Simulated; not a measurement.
# GaP: two normal modes frozen in, part 3 of 3

How does the energy of GaP (F-43m, No. 216; 2 atoms in the cell) change over two coordinates at once? A grid of runs gives the map.

DFT PBE, scalar-relativistic, plane waves, PAW. Earlier steps stand in the parts before.

### 12 Point (−0.140 Å, −0.105 Å)

Input file input.yaml:

```yaml
crystal:
  lattice:
    - [0.0, 2.752791938, 2.752791938]
    - [2.752791938, 0.0, 2.752791938]
    - [2.752791938, 2.752791938, 0.0]
  atoms:
    - { symbol: Ga, position: [-0.0028241161, 0.019768813, 0.0028241161] }
    - { symbol: P, position: [0.7563571822, 0.7054997244, 0.7436428178] }
basis:
  ecutwfc: 420
kpoints:
  mp_grid: { grid: [8, 8, 8] }
hamiltonian:
  xc: pbe
  pseudopotentials: { kind: paw, paw: { folder: soft_1 } }
scf:
  occupations: { method: gaussian, width: 0.05 }
output:
  forces: true
  stress: true
  eigenvalues: true
  write_density: true
  write_potential: true
  elf: true
  volumetric_format: npy
```

Command:

```console
$ dft run input.yaml --threads 1 --pin off --max-ram 2048MiB --backend cpu --events-out ev --progress --plain --runs-dir out
```

Output:

```text
Warning: RAYON_NUM_THREADS=1 ignored (pool sized by the plan → 1); use --threads N
Engine: dft, x86_64-unknown-linux-gnu
Pseudopotentials: kind: paw
Pseudopotential: Ga, paw, valence charge 13, recommended cutoff 420 eV (normal), <dir>
Pseudopotential: P, paw, valence charge 5, recommended cutoff 420 eV (normal), <dir>
Functional definition: PBE
  parameter kappa = 0.804
  parameter beta = 0.06672455060314922
  exchange = pbe_x(kappa = kappa, mu = beta*pi^2/3)
  correlation = pbe_c(beta = beta)
Crystal: 2 atoms, lattice volume = 41.721 Å³
Basis set: ecut = 420 eV, 869 PW (Γ), exchange–correlation on 54×54×54 points (8 copies of the dense FFT grid, shifted against one another)
Bands: 13, of which v1, the nominal top of the filled ones, is band 9 counted from 1 (8 counted from 0)
Symmetry: 1 space group operations
Space group: P1 (ITA 1), of the structure as read, at distance tolerance 3.5e-5 Å
k-points: 260 of 512 (time reversal used)
Non-local potential: Ga, projectors of the file, l = 0: 2, l = 1: 2, l = 2: 3, l = 3: 1
Non-local potential: P, projectors of the file, l = 0: 2, l = 1: 2, l = 2: 1
PAW form: soft (Blöchl's): semilocal exchange-correlation on the pseudo side does not see the compensation charge
PAW one-centre angular grid: Ga, 590 points (default); XC on 64 Gauss nodes
PAW one-centre angular grid: P, 110 points (default); XC on 64 Gauss nodes
Initial density: superposition of atomic densities (chi_scale 0.1, normalization cell, long waves kept (reshape's long-wave potential 0.00 eV rms))
Initial wavefunctions: pseudopotential atomic-orbital guess
Functional: x = pbe(κ = 0.804, μ = 0.2195149727645171), c = pbe(β = 0.06672455060314922)
SCF iter   1: F=—  HF=-4539.422144 eV  |F-HF|=—  |Δ(HF+E_count)|=         —  Δρ=4.55e-2  dr2=7.35e-1  ethr=3.10e-3  ⟨swp⟩=6.3  Hψ=23516  notcnv=0
preconditioner: auto → none  [insulator: Δε(μ)=0.929 eV  Ē_g=15.234 eV  σ=0.050 eV  W_gap=1.00  n_scr=14 (ndim 8)  ℏωp=24.4 eV  f_vac=0.000  D(μ)=0.00/eV (n_scr^D=0)  ε∞_Penn≈3.6]
SCF iter   2: F=—  HF=-4539.267265 eV  |F-HF|=—  |Δ(HF+E_count)|=   1.55e-1  Δρ=2.11e-2  dr2=1.02e-1  ethr=3.10e-3  ⟨swp⟩=2.3  Hψ=6959  notcnv=0
SCF iter   3: F=—  HF=-4539.263060 eV  |F-HF|=—  |Δ(HF+E_count)|=   4.20e-3  Δρ=6.08e-3  dr2=1.33e-2  ethr=5.67e-4  ⟨swp⟩=3.0  Hψ=6765  notcnv=0
SCF iter   4: F=—  HF=-4539.260344 eV  |F-HF|=—  |Δ(HF+E_count)|=   2.72e-3  Δρ=2.28e-3  dr2=9.11e-4  ethr=7.41e-5  ⟨swp⟩=2.0  Hψ=6763  notcnv=0
SCF iter   5: F=—  HF=-4539.259871 eV  |F-HF|=—  |Δ(HF+E_count)|=   4.72e-4  Δρ=4.52e-4  dr2=3.57e-5  ethr=5.06e-6  ⟨swp⟩=2.3  Hψ=5478  notcnv=0
SCF iter   6: F=—  HF=-4539.259887 eV  |F-HF|=—  |Δ(HF+E_count)|=   1.60e-5  Δρ=4.73e-5  dr2=5.09e-7  ethr=1.98e-7  ⟨swp⟩=3.0  Hψ=6006  notcnv=0
SCF iter   7: F=-4539.259887 eV  HF=-4539.259887 eV  |F-HF|=1.76e-8  |Δ(HF+E_count)|=   4.37e-8  Δρ=6.60e-6  dr2=1.53e-8  ethr=5.56e-10  ⟨swp⟩=12.0  Hψ=29727  notcnv=0
SCF 1 converged in 7 iterations: F = -4539.259887 eV  dr2 = 1.53e-8
  Residual-converged pass: ⟨swp⟩=1.0  Hψ=4423  notcnv=0  max |occ|·‖R‖ = 7.1e-9 eV (tolerance 1.0e-8 eV)  dr2=1.53e-8  dr2_onsite=1.08e-9  max |Δocc| = 5.8e-27
SCF converged after 7 iterations
Free energy (F): -4539.259887 eV
Harris-Foulkes:  -4539.259887 eV  (|F-HF|=1.76e-8)
Internal energy: -4539.259887 eV  (E = F + TS)
E sigma→0 (E₀):  -4539.259887 eV
Fermi energy:    7.566975 eV
--- Per-component energies (eV) ---
  E_band       = -65.405511
  E_kinetic    = 180.309251
  E_local      = -1700.007109  (includes V_loc(G=0)·N_el)
  E_nonlocal   = -60.328667
  E_hartree    = 1023.207182
  E_xc         = -136.097409
  E_vxc        = -116.810718  (∫ρ·V_xc dr)
  E_paw        = -2549.843219  (= ΣΔE_a)
  E_vpaw       = -414.980734  (= ΣTr[D̂ρ^β])
  E_aug_tail   = -0.000248  (compensation charges beyond the density's cutoff)
  E_ewald      = -1296.499669
  E_smearing   = -0.000000  (= −TS)
  E_closure    = 0.000000  (closes the sum)
  Σ components = -4539.259887   (vs F -4539.259887, Δ=0.00e0)
--- Forces (eV/Å), atoms counted from 1 ---
  atom   1  Ga    -1.90484544     0.87738764    -1.49223313
  atom   2  P      1.90482911    -0.87737078     1.49222285
  max |Σ_I F_I| component: 1.69e-5 eV/Å
--- Stress (GPa, compression-positive) ---
        1.339813      -4.266824       2.467519
       -4.266823       3.061086      -5.536358
        2.467519      -5.536358       2.009332
  P = ⅓ Tr σ = 2.1367 GPa (21.367 kbar)
--- Band table (eV; the first three rows and the last of 260) ---
  k-point 0: bands = ["-7.9988", "-7.9100", "-7.8956", "-7.8244", "-7.8220", "-5.5737", "5.8857", "6.7627", "7.2519", "8.2660", "10.4214", "10.4393", "11.1621"]
  k-point 1: bands = ["-7.9987", "-7.9123", "-7.8914", "-7.8247", "-7.8216", "-5.3851", "4.8332", "6.0459", "7.0203", "9.0060", "10.5563", "10.9239", "11.6257"]
  k-point 2: bands = ["-8.0040", "-7.9108", "-7.8849", "-7.8248", "-7.8191", "-4.8468", "2.7454", "5.5554", "6.6552", "8.7652", "10.8135", "12.1092", "12.9252"]
  k-point 259: bands = ["-8.0331", "-7.9084", "-7.8951", "-7.8180", "-7.8132", "-3.8716", "0.9563", "5.1064", "5.9491", "7.8820", "10.5671", "11.6923", "14.5832"]
```

It took 22 s on 1 thread of Intel Xeon Platinum 8259CL at 2.50GHz (Skylake/Cascade Lake), shared host; peak memory 0.49 GiB.

Density in a lattice plane of the grid's cell (edges 3.89 and 3.89 Å, at 0.020 of the third edge), which holds Ga.

Values in e/Å³, 12 rows by 12 columns:
```
16.72 13.16  2.68  0.52  0.28  0.21  0.19  0.18  0.19  0.25  0.61  4.04
 1.72  2.66  1.37  0.52  0.34  0.29  0.27  0.26  0.25  0.25  0.31  0.59
 0.35  0.46  0.46  0.36  0.31  0.31  0.33  0.34  0.32  0.29  0.25  0.25
 0.18  0.18  0.19  0.20  0.21  0.25  0.31  0.36  0.37  0.33  0.26  0.20
 0.12  0.10  0.09  0.10  0.12  0.17  0.24  0.32  0.36  0.35  0.27  0.19
 0.11  0.07  0.05  0.05  0.06  0.10  0.16  0.24  0.32  0.35  0.29  0.20
 0.13  0.08  0.04  0.03  0.04  0.06  0.10  0.17  0.26  0.33  0.31  0.23
 0.20  0.10  0.05  0.03  0.03  0.04  0.06  0.13  0.22  0.33  0.36  0.30
 0.38  0.18  0.09  0.04  0.03  0.03  0.05  0.10  0.21  0.38  0.56  0.56
 1.88  0.57  0.20  0.09  0.05  0.04  0.05  0.09  0.20  0.50  1.59  3.11
17.98  4.08  0.56  0.17  0.10  0.07  0.07  0.10  0.19  0.49  3.08 14.98
46.11 16.92  1.73  0.36  0.18  0.12  0.10  0.12  0.18  0.36  1.87 17.75
```
Columns run along the first of these edges and rows up along the second, over one cell in 12 and 12 even steps from the bottom left corner. Atoms in the plane (fractional): Ga at (1.00, 0.00).

ELF in the same plane.

Values, 12 rows by 12 columns:
```
0.03 0.03 0.13 0.26 0.42 0.57 0.58 0.57 0.52 0.36 0.24 0.12
0.16 0.13 0.18 0.27 0.45 0.67 0.69 0.68 0.68 0.61 0.37 0.24
0.24 0.24 0.25 0.27 0.47 0.70 0.73 0.70 0.72 0.73 0.61 0.37
0.34 0.24 0.23 0.27 0.45 0.64 0.71 0.68 0.68 0.71 0.69 0.54
0.39 0.23 0.18 0.21 0.33 0.50 0.63 0.67 0.67 0.69 0.68 0.58
0.40 0.20 0.10 0.09 0.15 0.30 0.50 0.63 0.70 0.72 0.69 0.59
0.42 0.21 0.08 0.04 0.05 0.13 0.31 0.51 0.65 0.70 0.68 0.59
0.38 0.25 0.11 0.03 0.02 0.05 0.16 0.34 0.46 0.48 0.46 0.43
0.26 0.24 0.18 0.07 0.03 0.04 0.09 0.22 0.27 0.28 0.28 0.27
0.16 0.23 0.22 0.17 0.10 0.07 0.10 0.18 0.23 0.25 0.17 0.12
0.03 0.13 0.23 0.23 0.23 0.19 0.19 0.23 0.23 0.24 0.12 0.02
0.14 0.03 0.17 0.25 0.36 0.39 0.38 0.37 0.32 0.24 0.16 0.03
```
Columns run along the first of these edges and rows up along the second, over one cell in 12 and 12 even steps from the bottom left corner. Atoms in the plane (fractional): Ga at (1.00, 0.00).

Both are smooth fields of the valence electrons: close to the nuclei they are not physical.

The highest ELF values outside the cores: 0.92 on the P–Ga line, 0.9 Å from P.

On the map this point reads 0.303 eV.

### 13 The run at (−0.140 Å, −0.070 Å)

Input file input.yaml:

```yaml
crystal:
  lattice:
    - [0.0, 2.752791938, 2.752791938]
    - [2.752791938, 0.0, 2.752791938]
    - [2.752791938, 2.752791938, 0.0]
  atoms:
    - { symbol: Ga, position: [-0.0056482323, 0.0169446968, 0.0056482323] }
    - { symbol: P, position: [0.7627143645, 0.7118569066, 0.7372856355] }
basis:
  ecutwfc: 420
kpoints:
  mp_grid: { grid: [8, 8, 8] }
hamiltonian:
  xc: pbe
  pseudopotentials: { kind: paw, paw: { folder: soft_1 } }
scf:
  occupations: { method: gaussian, width: 0.05 }
output:
  forces: true
  stress: true
  eigenvalues: true
```

Command:

```console
$ dft run input.yaml --threads 1 --pin off --max-ram 2048MiB --backend cpu --events-out ev --progress --plain --runs-dir out
```

Output, shortened:

```text
[...]
SCF converged after 7 iterations
Free energy (F): -4539.323063 eV
[...]
E sigma→0 (E₀):  -4539.323063 eV
Fermi energy:    7.566804 eV
[...]
--- Forces (eV/Å), atoms counted from 1 ---
  atom   1  Ga    -1.86438225     0.58254723    -1.00490115
  atom   2  P      1.86436177    -0.58253606     1.00489315
[...]
--- Stress (GPa, compression-positive) ---
        0.769008      -2.829718       1.652749
       -2.829718       2.389275      -5.394392
        1.652749      -5.394392       1.920484
  P = ⅓ Tr σ = 1.6929 GPa (16.929 kbar)
--- Band table (eV; the first three rows and the last of 260) ---
  k-point 0: bands = ["-7.9534", "-7.8940", "-7.8679", "-7.7998", "-7.7966", "-5.5726", "5.9611", "6.7654", "7.2131", "8.2704", "10.4065", "10.4723", "11.0905"]
[...]
```

Run time: 15 s. Hardware: 1 thread of Intel Xeon Platinum 8259CL at 2.50GHz (Skylake/Cascade Lake), shared host; peak memory 0.5 GiB.

That is 0.239 eV from the zero.

### 14 Point (−0.070 Å, −0.070 Å)

Changes to input.yaml since step 13:

```diff
@@ -6,4 +6,4 @@
   atoms:
-    - { symbol: Ga, position: [-0.0056482323, 0.0169446968, 0.0056482323] }
-    - { symbol: P, position: [0.7627143645, 0.7118569066, 0.7372856355] }
+    - { symbol: Ga, position: [0.0, 0.0112964646, 0.0] }
+    - { symbol: P, position: [0.75, 0.7245712711, 0.75] }
 basis:
@@ -21 +21,5 @@
   eigenvalues: true
+  write_density: true
+  write_potential: true
+  elf: true
+  volumetric_format: npy
```

Command:

```console
$ dft run input.yaml --threads 1 --pin off --max-ram 2048MiB --backend cpu --events-out ev --progress --plain --runs-dir out
```

Output, shortened:

```text
[...]
SCF converged after 7 iterations
Free energy (F): -4539.466259 eV
[...]
E sigma→0 (E₀):  -4539.466259 eV
Fermi energy:    7.558726 eV
[...]
--- Forces (eV/Å), atoms counted from 1 ---
  atom   1  Ga    -0.95648317     0.28870230    -0.95648317
  atom   2  P      0.95646981    -0.28869590     0.95646981
[...]
--- Stress (GPa, compression-positive) ---
        0.565203      -2.671117       0.836205
       -2.671117       0.974425      -2.671117
        0.836205      -2.671117       0.565203
  P = ⅓ Tr σ = 0.7016 GPa (7.016 kbar)
--- Band table (eV; the first three rows and the last of 150) ---
  k-point 0: bands = ["-7.8606", "-7.8244", "-7.8175", "-7.7377", "-7.7367", "-5.5714", "6.2473", "6.7176", "7.0691", "8.2761", "10.4234", "10.5392", "10.8852"]
[...]
```

Run time: 11 s. Hardware: 1 thread of Intel Xeon Platinum 8259CL at 2.50GHz (Skylake/Cascade Lake), shared host; peak memory 0.45 GiB.

Energy on the map's scale: 0.096 eV.

### 15 The map

21 points were computed, 100 more follow by symmetry. Energies in eV, from the relaxed high-symmetry cell:

```tsv
amplitude of mode 5 (345 cm⁻¹), largest displacement (Å) ↓, amplitude of mode 4 (345 cm⁻¹), largest displacement (Å) →	−0.175	−0.140	−0.105	−0.070	−0.035	0.000	0.035	0.070	0.105	0.140	0.175
0.175	0.615	0.501	0.410	0.344	0.305	0.292	0.305	0.344	0.410	0.501	0.615
0.140	0.501	0.390	0.303	0.239	0.201	0.188	0.201	0.239	0.303	0.390	0.501
0.105	0.410	0.303	0.218	0.156	0.119	0.107	0.119	0.156	0.218	0.303	0.410
0.070	0.344	0.239	0.156	0.096	0.060	0.048	0.060	0.096	0.156	0.239	0.344
0.035	0.305	0.201	0.119	0.060	0.024	0.012	0.024	0.060	0.119	0.201	0.305
0.000	0.292	0.188	0.107	0.048	0.012	0.000	0.012	0.048	0.107	0.188	0.292
−0.035	0.305	0.201	0.119	0.060	0.024	0.012	0.024	0.060	0.119	0.201	0.305
−0.070	0.344	0.239	0.156	0.096	0.060	0.048	0.060	0.096	0.156	0.239	0.344
−0.105	0.410	0.303	0.218	0.156	0.119	0.107	0.119	0.156	0.218	0.303	0.410
−0.140	0.501	0.390	0.303	0.239	0.201	0.188	0.201	0.239	0.303	0.390	0.501
−0.175	0.615	0.501	0.410	0.344	0.305	0.292	0.305	0.344	0.410	0.501	0.615
```

The pressure (GPa) at each point:

| amplitude of mode 5 (345 cm⁻¹), largest displacement (Å) ↓, amplitude of mode 4 (345 cm⁻¹), largest displacement (Å) → | −0.175 | −0.140 | −0.105 | −0.070 | −0.035 | 0.000 | 0.035 | 0.070 | 0.105 | 0.140 | 0.175 |
| --- | --- | --- | --- | --- | --- | --- | --- | --- | --- | --- | --- |
| 0.175 | 4.35 | 3.53 | 2.89 | 2.42 | 2.14 | 2.05 | 2.14 | 2.42 | 2.89 | 3.53 | 4.35 |
| 0.140 | 3.53 | 2.75 | 2.14 | 1.69 | 1.43 | 1.33 | 1.43 | 1.69 | 2.14 | 2.75 | 3.53 |
| 0.105 | 2.89 | 2.14 | 1.54 | 1.12 | 0.86 | 0.77 | 0.86 | 1.12 | 1.54 | 2.14 | 2.89 |
| 0.070 | 2.42 | 1.69 | 1.12 | 0.70 | 0.45 | 0.37 | 0.45 | 0.70 | 1.12 | 1.69 | 2.42 |
| 0.035 | 2.14 | 1.43 | 0.86 | 0.45 | 0.20 | 0.12 | 0.20 | 0.45 | 0.86 | 1.43 | 2.14 |
| 0.000 | 2.05 | 1.33 | 0.77 | 0.37 | 0.12 | 0.04 | 0.12 | 0.37 | 0.77 | 1.33 | 2.05 |
| −0.035 | 2.14 | 1.43 | 0.86 | 0.45 | 0.20 | 0.12 | 0.20 | 0.45 | 0.86 | 1.43 | 2.14 |
| −0.070 | 2.42 | 1.69 | 1.12 | 0.70 | 0.45 | 0.37 | 0.45 | 0.70 | 1.12 | 1.69 | 2.42 |
| −0.105 | 2.89 | 2.14 | 1.54 | 1.12 | 0.86 | 0.77 | 0.86 | 1.12 | 1.54 | 2.14 | 2.89 |
| −0.140 | 3.53 | 2.75 | 2.14 | 1.69 | 1.43 | 1.33 | 1.43 | 1.69 | 2.14 | 2.75 | 3.53 |
| −0.175 | 4.35 | 3.53 | 2.89 | 2.42 | 2.14 | 2.05 | 2.14 | 2.42 | 2.89 | 3.53 | 4.35 |

### 16 Results

This closing draws on all 3 parts. Changes of volume or cell count from the first structure of part 1.

```
                   quantity                                                                                 value
relaxed cell (conventional)             a = 5.506 Å, b = 5.506 Å, c = 5.506 Å, α = 90.00°, β = 90.00°, γ = 90.00°
       space group (0.01 Å)                                                                       F-43m (No. 216)
                     volume                                                                         20.86 Å³/atom
               lowest point                                                          (0.000 Å, 0.000 Å), 0.000 eV
     highest computed point                                       (−0.175 Å, −0.175 Å), 0.615 eV above the lowest
                      modes                                                                  6 from 0 to 345 cm⁻¹
             pressure (GPa)  0.04 at (0.000 Å, 0.000 Å) to 4.35 at (−0.175 Å, −0.175 Å); 0.04 at the lowest point
        time for all points                                                      4.1 min on 1 thread, shared host
```

In words: Relaxation raised the volume by 3.1 %. PBE usually gives cells somewhat too large. Measured lattice constant a of GaP: 5.4505 Å (quoted in “Selective Growth of GaP Crystals on CMOS-Compatible Si Nanotip Wafers by Gas Source Molecular Beam Epitaxy”, 2024, pmc:10995952). This calculation gives 5.506 Å (+1.0 %). That is the cell relaxed with PBE, without thermal expansion or zero-point motion. No mode of this cell is imaginary beyond 10 cm⁻¹; other wave vectors were not probed. The lowest computed point is at (0.000 Å, 0.000 Å), which is the relaxed high-symmetry cell itself. No other kind of well shows on this grid. The highest computed point, (−0.175 Å, −0.175 Å), lies 0.615 eV above the lowest. Round the minimum the two coordinates are nearly uncoupled.
